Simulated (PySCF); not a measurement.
# Te⁺ (quartet): changing the method

Aim: see what other levels and later steps give for Te⁺ (quartet).

Method: method and basis as typed in the scripts; program: PySCF 2.14.0.

4 further runs of the same task are left out: 1 for a known fault of the program, 3 that didn't finish.

## 1. The atom

Te⁺ (quartet): 1 atom, charge 1, spin multiplicity 4.

## 2. The base run

The input, input.py:

```python
from pyscf import gto, dft

mol = gto.M(
    atom='Te 0 0 0',
    basis='jorge-dzp',
    charge=1,
    spin=3,
    symmetry=True,
    verbose=4,
)
mf = dft.ROKS(mol, xc='blyp')
mf.kernel()
mf.dip_moment()
print('orbital energies (hartree):', mf.mo_energy[..., max(0, mol.nelec[1]-3):mol.nelec[0]+3].round(4))
```

Launch:

```console
$ python input.py
```

Output:

```text
PySCF version 2.14.0

[INPUT] verbose = 4
[INPUT] num. atoms = 1
[INPUT] num. electrons = 51
[INPUT] charge = 1
[INPUT] spin (= nelec alpha-beta = 2S) = 3
[INPUT] symmetry True subgroup None
[INPUT] Mole.unit = angstrom
[INPUT] Symbol           X                Y                Z      unit          X                Y                Z       unit  Magmom
[INPUT]  1 Te     0.000000000000   0.000000000000   0.000000000000 AA    0.000000000000   0.000000000000   0.000000000000 Bohr   0.0

nuclear repulsion = 0
point group symmetry = SO3
symmetry origin: [0. 0. 0.]
symmetry axis x: [1. 0. 0.]
symmetry axis y: [0. 1. 0.]
symmetry axis z: [0. 0. 1.]
num. orbitals of irrep s+0 = 8
num. orbitals of irrep p-1 = 6
num. orbitals of irrep p+0 = 6
num. orbitals of irrep p+1 = 6
num. orbitals of irrep d-2 = 3
num. orbitals of irrep d-1 = 3
num. orbitals of irrep d+0 = 3
num. orbitals of irrep d+1 = 3
num. orbitals of irrep d+2 = 3
num. orbitals of irrep f-3 = 1
num. orbitals of irrep f-2 = 1
num. orbitals of irrep f-1 = 1
num. orbitals of irrep f+0 = 1
num. orbitals of irrep f+1 = 1
num. orbitals of irrep f+2 = 1
num. orbitals of irrep f+3 = 1
number of shells = 18
number of NR pGTOs = 111
number of NR cGTOs = 48
basis = jorge-dzp
ecp = {}

******** <class 'pyscf.dft.rks_symm.SymAdaptedROKS'> ********
method = SymAdaptedROKS
initial guess = minao
damping factor = 0
level_shift factor = 0
DIIS = <class 'pyscf.scf.diis.CDIIS'>
diis_start_cycle = 1
diis_space = 8
diis_damp = 0
SCF conv_tol = 1e-09
SCF conv_tol_grad = None
SCF max_cycles = 50
direct_scf = True
direct_scf_tol = 1e-13
num. doubly occ = 24  num. singly occ = 3
XC library pyscf.dft.libxc version 7.0.0
    S. Lehtola, C. Steigemann, M. J.T. Oliveira, and M. A.L. Marques.,  SoftwareX 7, 1–5 (2018)
XC functionals = blyp
    A. D. Becke.,  Phys. Rev. A 38, 3098 (1988)
    C. Lee, W. Yang, and R. G. Parr.,  Phys. Rev. B 37, 785 (1988)
    B. Miehlich, A. Savin, H. Stoll, and H. Preuss.,  Chem. Phys. Lett. 157, 200 (1989)
radial grids:
    Treutler-Ahlrichs [JCP 102, 346 (1995); DOI:10.1063/1.469408] (M4) radial grids

becke partition: Becke, JCP 88, 2547 (1988); DOI:10.1063/1.454033
pruning grids: <function nwchem_prune>
grids dens level: 3
symmetrized grids: True
atomic radii adjust function: <function treutler_atomic_radii_adjust>
small_rho_cutoff = 0
Freeze 0 electrons in irreps []
    51 free electrons in irreps s+0 p-1 p+0 p+1 d-2 d-1 d+0 d+1 d+2 f-3 f-2 f-1 f+0 f+1 f+2 f+3
Set gradient conv threshold to 3.16228e-05
tot grids = 21960
init E= -6569.65893555469
HOMO (p+0) = -0.427924612384157  LUMO (p+0) = 0.0209134510005988
cycle= 1 E= -6608.2267369295  delta_E= -38.6  |g|= 4.82  |ddm|= 2.97
HOMO (p+0) = -0.484108267308716  LUMO (p+1) = -0.0411043164581919
cycle= 2 E= -6608.26411384226  delta_E= -0.0374  |g|= 0.299  |ddm|= 0.482
HOMO (p+1) = -0.495740157956526  LUMO (p-1) = -0.0465374960709219
cycle= 3 E= -6608.264847671  delta_E= -0.000734  |g|= 0.0183  |ddm|= 0.129
HOMO (p+1) = -0.491963807063975  LUMO (p+0) = -0.0447963057247982
cycle= 4 E= -6608.26488295994  delta_E= -3.53e-05  |g|= 0.00601  |ddm|= 0.0402
HOMO (p+1) = -0.492787710419123  LUMO (p+0) = -0.045178604271225
cycle= 5 E= -6608.26488734255  delta_E= -4.38e-06  |g|= 5.98e-05  |ddm|= 0.00948
HOMO (p-1) = -0.492814499057758  LUMO (p+0) = -0.0451922259716682
cycle= 6 E= -6608.26488734362  delta_E= -1.08e-09  |g|= 3.4e-06  |ddm|= 0.000205
HOMO (p+1) = -0.492812383381384  LUMO (p+0) = -0.0451912197899844
cycle= 7 E= -6608.26488734363  delta_E= -3.64e-12  |g|= 5.3e-09  |ddm|= 1.41e-05
HOMO (p+1) = -0.492812380324263  LUMO (p+0) = -0.0451912206188751
Extra cycle  E= -6608.26488734364  delta_E= -1e-11  |g|= 2.61e-09  |ddm|= 1.93e-08
converged SCF energy = -6608.26488734364

WARN: System has nonzero charge 1; the dipole moment is origin-dependent.
Location of origin: [0. 0. 0.]

Dipole moment(X, Y, Z, Debye):  0.00000,  0.00000,  0.00000
orbital energies (hartree): [-1.7761 -1.7761 -0.8565 -0.4928 -0.4928 -0.4928 -0.0452 -0.0452 -0.0452]
```

Run time: 2.1 s. Hardware: 1 thread, shared host.

It gives: E(SCF) = -6608.264887 Eh, 7 cycles.

No relativity is included for the heavy element. The quartet is typed in the script; nothing here shows that it is the ground state.

## 3. Pw91

Run 1 changes functional: blyp → pw91.

input.py: that of step 2 with these lines changed.

```diff
@@ -10,3 +10,3 @@
 )
-mf = dft.ROKS(mol, xc='blyp')
+mf = dft.ROKS(mol, xc='pw91')
 mf.kernel()
```

Launch:

```console
$ python input.py
```

Output:

```text
[... 57 set-up lines left out, the same as in an earlier log ...]
XC functionals = pw91
    J. P. Perdew. In P. Ziesche and H. Eschrig, editors, Proceedings of the 75. WE-Heraeus-Seminar and 21st Annual International Symposium on Electronic Structure of Solids, 11. Berlin, 1991. Akademie Verlag.
    J. P. Perdew, J. A. Chevary, S. H. Vosko, K. A. Jackson, M. R. Pederson, D. J. Singh, and C. Fiolhais.,  Phys. Rev. B 46, 6671 (1992)
    J. P. Perdew, J. A. Chevary, S. H. Vosko, K. A. Jackson, M. R. Pederson, D. J. Singh, and C. Fiolhais.,  Phys. Rev. B 48, 4978 (1993)
    J. P. Perdew. In P. Ziesche and H. Eschrig, editors, Proceedings of the 75. WE-Heraeus-Seminar and 21st Annual International Symposium on Electronic Structure of Solids, 11. Berlin, 1991. Akademie Verlag.
    J. P. Perdew, J. A. Chevary, S. H. Vosko, K. A. Jackson, M. R. Pederson, D. J. Singh, and C. Fiolhais.,  Phys. Rev. B 46, 6671 (1992)
    J. P. Perdew, J. A. Chevary, S. H. Vosko, K. A. Jackson, M. R. Pederson, D. J. Singh, and C. Fiolhais.,  Phys. Rev. B 48, 4978 (1993)
[... 13 set-up lines left out, the same as in an earlier log ...]
init E= -6569.98106913152
HOMO (p-1) = -0.438939728400147  LUMO (p+1) = 0.0173898952185674
cycle= 1 E= -6608.5654464986  delta_E= -38.6  |g|= 4.81  |ddm|= 2.94
HOMO (p+0) = -0.490254105900444  LUMO (p-1) = -0.0404323607571158
cycle= 2 E= -6608.60269940066  delta_E= -0.0373  |g|= 0.296  |ddm|= 0.455
HOMO (p+1) = -0.501811267694055  LUMO (p-1) = -0.0488415167079204
cycle= 3 E= -6608.60344109359  delta_E= -0.000742  |g|= 0.0184  |ddm|= 0.132
HOMO (p+1) = -0.498048931201737  LUMO (p+0) = -0.0464561300991413
cycle= 4 E= -6608.60347774611  delta_E= -3.67e-05  |g|= 0.00608  |ddm|= 0.0412
HOMO (p+1) = -0.498868772246794  LUMO (p-1) = -0.0469949449232168
cycle= 5 E= -6608.60348216963  delta_E= -4.42e-06  |g|= 5.99e-05  |ddm|= 0.00964
HOMO (p+0) = -0.49889447127298  LUMO (p+1) = -0.0470166289482066
cycle= 6 E= -6608.60348217061  delta_E= -9.76e-10  |g|= 2.79e-06  |ddm|= 0.000193
HOMO (p+0) = -0.49889244382884  LUMO (p+0) = -0.0470153672854039
Extra cycle  E= -6608.60348217061  delta_E= -9.09e-13  |g|= 1.58e-06  |ddm|= 1.45e-05
converged SCF energy = -6608.60348217061

WARN: System has nonzero charge 1; the dipole moment is origin-dependent.
Location of origin: [0. 0. 0.]

Dipole moment(X, Y, Z, Debye):  0.00000,  0.00000,  0.00000
orbital energies (hartree): [-1.7913 -1.7913 -0.8612 -0.4989 -0.4989 -0.4989 -0.047  -0.047  -0.047 ]
```

Wall time 2 s (1 thread, shared host).

Outcome: E(SCF) = -6608.603482 Eh, 6 cycles.

## 4. M062x

Run 2 changes functional: blyp → m062x.

input.py: that of step 2 with these lines changed.

```diff
@@ -10,3 +10,3 @@
 )
-mf = dft.ROKS(mol, xc='blyp')
+mf = dft.ROKS(mol, xc='m062x')
 mf.kernel()
```

Launch:

```console
$ python input.py
```

Output:

```text
[... 57 set-up lines left out, the same as in an earlier log ...]
XC functionals = m062x
    Y. Zhao and D. G. Truhlar.,  Theor. Chem. Acc. 120, 215 (2008)
    Y. Zhao and D. G. Truhlar.,  Theor. Chem. Acc. 120, 215 (2008)
[... 13 set-up lines left out, the same as in an earlier log ...]
init E= -6569.56526438722
HOMO (p+0) = -0.452391822097926  LUMO (p+0) = 0.0765230461974333
cycle= 1 E= -6608.61286650487  delta_E=  -39  |g|= 3.58  |ddm|= 2.66
HOMO (p+1) = -0.509211811740723  LUMO (s+0) = -0.0317390822691895
cycle= 2 E= -6608.64325017467  delta_E= -0.0304  |g|= 0.216  |ddm|= 0.274
HOMO (p+0) = -0.503362863142566  LUMO (p+1) = -0.0349022875824332
cycle= 3 E= -6608.64344701969  delta_E= -0.000197  |g|= 0.00683  |ddm|= 0.015
HOMO (p+1) = -0.502743515769261  LUMO (p-1) = -0.03516913127417
cycle= 4 E= -6608.64344738208  delta_E= -3.62e-07  |g|= 0.000101  |ddm|= 0.00235
HOMO (p+0) = -0.502814569415154  LUMO (p+0) = -0.0351810261033307
cycle= 5 E= -6608.64344738475  delta_E= -2.67e-09  |g|= 3.21e-05  |ddm|= 0.000351
HOMO (p-1) = -0.502804104209389  LUMO (p+1) = -0.0351807707451783
cycle= 6 E= -6608.64344738494  delta_E= -1.92e-10  |g|= 7.97e-07  |ddm|= 6.43e-05
HOMO (p+0) = -0.502803114992386  LUMO (p+0) = -0.0351810248667732
Extra cycle  E= -6608.64344738494  delta_E=    0  |g|= 3.16e-07  |ddm|= 3.9e-06
converged SCF energy = -6608.64344738494

WARN: System has nonzero charge 1; the dipole moment is origin-dependent.
Location of origin: [0. 0. 0.]

Dipole moment(X, Y, Z, Debye):  0.00000,  0.00000,  0.00000
orbital energies (hartree): [-1.9983 -1.9983 -0.9547 -0.5028 -0.5028 -0.5028 -0.0352 -0.0352 -0.0352]
```

Run time: 2.8 s. Hardware: 1 thread, shared host.

Outcome: E(SCF) = -6608.643447 Eh, 6 cycles.

## 5. Olyp

Run 3 changes functional: blyp → olyp.

input.py: that of step 2 with these lines changed.

```diff
@@ -10,3 +10,3 @@
 )
-mf = dft.ROKS(mol, xc='blyp')
+mf = dft.ROKS(mol, xc='olyp')
 mf.kernel()
```

Launch:

```console
$ python input.py
```

Output:

```text
[... 57 set-up lines left out, the same as in an earlier log ...]
XC functionals = olyp
    N. C. Handy and A. J. Cohen.,  Mol. Phys. 99, 403 (2001)
[... 15 set-up lines left out, the same as in an earlier log ...]
init E= -6571.63687356141
HOMO (p-1) = -0.430899366981496  LUMO (p+0) = 0.0182070153016021
cycle= 1 E= -6610.29932405402  delta_E= -38.7  |g|= 4.53  |ddm|= 2.93
HOMO (p+1) = -0.478083696627067  LUMO (p+0) = -0.0555918316375781
cycle= 2 E= -6610.33689487495  delta_E= -0.0376  |g|= 0.288  |ddm|= 0.497
HOMO (p+0) = -0.490053925424299  LUMO (p+1) = -0.061182809109031
cycle= 3 E= -6610.33777002123  delta_E= -0.000875  |g|= 0.0201  |ddm|= 0.168
HOMO (p+0) = -0.485159307217401  LUMO (p+1) = -0.0592545214812397
cycle= 4 E= -6610.33783101806  delta_E= -6.1e-05  |g|= 0.00767  |ddm|= 0.0567
HOMO (p+0) = -0.486348237233884  LUMO (p-1) = -0.0597405738941283
cycle= 5 E= -6610.33783918246  delta_E= -8.16e-06  |g|= 6.18e-05  |ddm|= 0.014
HOMO (p+1) = -0.486373329596738  LUMO (p+0) = -0.0597544585714438
cycle= 6 E= -6610.33783918376  delta_E= -1.3e-09  |g|= 3.61e-06  |ddm|= 0.000215
HOMO (p+0) = -0.486371133517842  LUMO (p+1) = -0.0597538228598289
cycle= 7 E= -6610.33783918377  delta_E= -1.27e-11  |g|= 3.33e-09  |ddm|= 1.53e-05
HOMO (p-1) = -0.486371129263841  LUMO (p+0) = -0.0597538373523747
Extra cycle  E= -6610.33783918377  delta_E= 1.82e-12  |g|= 3.61e-10  |ddm|= 3.3e-09
converged SCF energy = -6610.33783918377

WARN: System has nonzero charge 1; the dipole moment is origin-dependent.
Location of origin: [0. 0. 0.]

Dipole moment(X, Y, Z, Debye):  0.00000,  0.00000,  0.00000
orbital energies (hartree): [-1.8079 -1.8079 -0.846  -0.4864 -0.4864 -0.4864 -0.0598 -0.0598 -0.0598]
```

It took 2 s on 1 thread, shared host.

Result: E(SCF) = -6610.337839 Eh, 7 cycles.

## 6. Slater,

Run 4 changes functional: blyp → slater,.

input.py: that of step 2 with these lines changed.

```diff
@@ -10,3 +10,3 @@
 )
-mf = dft.ROKS(mol, xc='blyp')
+mf = dft.ROKS(mol, xc='slater,')
 mf.kernel()
```

Launch:

```console
$ python input.py
```

Output:

```text
[... 57 set-up lines left out, the same as in an earlier log ...]
XC functionals = slater,
    P. A. M. Dirac.,  Math. Proc. Cambridge Philos. Soc. 26, 376 (1930)
    F. Bloch.,  Z. Phys. 57, 545 (1929)
[... 13 set-up lines left out, the same as in an earlier log ...]
init E= -6558.3481710052
HOMO (p+0) = -0.391923323196206  LUMO (p-1) = 0.0483076194816654
cycle= 1 E= -6597.52646862571  delta_E= -39.2  |g|= 4.97  |ddm|= 2.93
HOMO (p+1) = -0.444946875974953  LUMO (p+0) = -0.0114303304531091
cycle= 2 E= -6597.56493785302  delta_E= -0.0385  |g|= 0.319  |ddm|= 0.388
HOMO (p+0) = -0.4546631669051  LUMO (p-1) = -0.0162124138544364
cycle= 3 E= -6597.5655828776  delta_E= -0.000645  |g|= 0.0175  |ddm|= 0.0953
HOMO (p+0) = -0.451791553574065  LUMO (p+1) = -0.0148130854965345
cycle= 4 E= -6597.56560042385  delta_E= -1.75e-05  |g|= 0.00394  |ddm|= 0.0285
HOMO (p+0) = -0.452376617227273  LUMO (p+1) = -0.0150981582458094
cycle= 5 E= -6597.5656024522  delta_E= -2.03e-06  |g|= 5.86e-05  |ddm|= 0.00647
HOMO (p+0) = -0.452406067459766  LUMO (p-1) = -0.0151135396183726
cycle= 6 E= -6597.56560245338  delta_E= -1.18e-09  |g|= 3.91e-06  |ddm|= 0.000219
HOMO (p+0) = -0.452403601087497  LUMO (p-1) = -0.0151122886258257
cycle= 7 E= -6597.56560245338  delta_E= -5.46e-12  |g|= 1.42e-08  |ddm|= 1.66e-05
HOMO (p+1) = -0.452403591917061  LUMO (p-1) = -0.0151122853884793
Extra cycle  E= -6597.56560245338  delta_E= 1.82e-12  |g|= 7.78e-09  |ddm|= 6.95e-08
converged SCF energy = -6597.56560245338

WARN: System has nonzero charge 1; the dipole moment is origin-dependent.
Location of origin: [0. 0. 0.]

Dipole moment(X, Y, Z, Debye):  0.00000,  0.00000,  0.00000
orbital energies (hartree): [-1.7169 -1.7169 -0.8168 -0.4524 -0.4524 -0.4524 -0.0151 -0.0151 -0.0151]
```

Wall time 1.6 s (1 thread, shared host).

The functional (slater,) was meant as a poor choice, so the numbers below may not describe Te⁺ (quartet) as the base run means it. Outcome: E(SCF) = -6597.565602 Eh, 7 cycles.

## 7. Comparison

```tsv
run	E(SCF) (hartree)	from base (eV)	cycles
base	-6608.264887	0	7
pw91	-6608.603482	not comparable	6
m062x	-6608.643447	not comparable	6
olyp	-6610.337839	not comparable	7
slater, (poor choice)	-6597.565602	not comparable	7
```

Wall time on 1 thread, shared host, start-up included: base 2.1 s; pw91 2 s; m062x 2.8 s; olyp 2 s; slater, (poor choice) 1.6 s.

Total energies of different functionals can't be compared with each other; differences within one functional can. Rows marked «poor choice» come from settings spoiled on purpose.
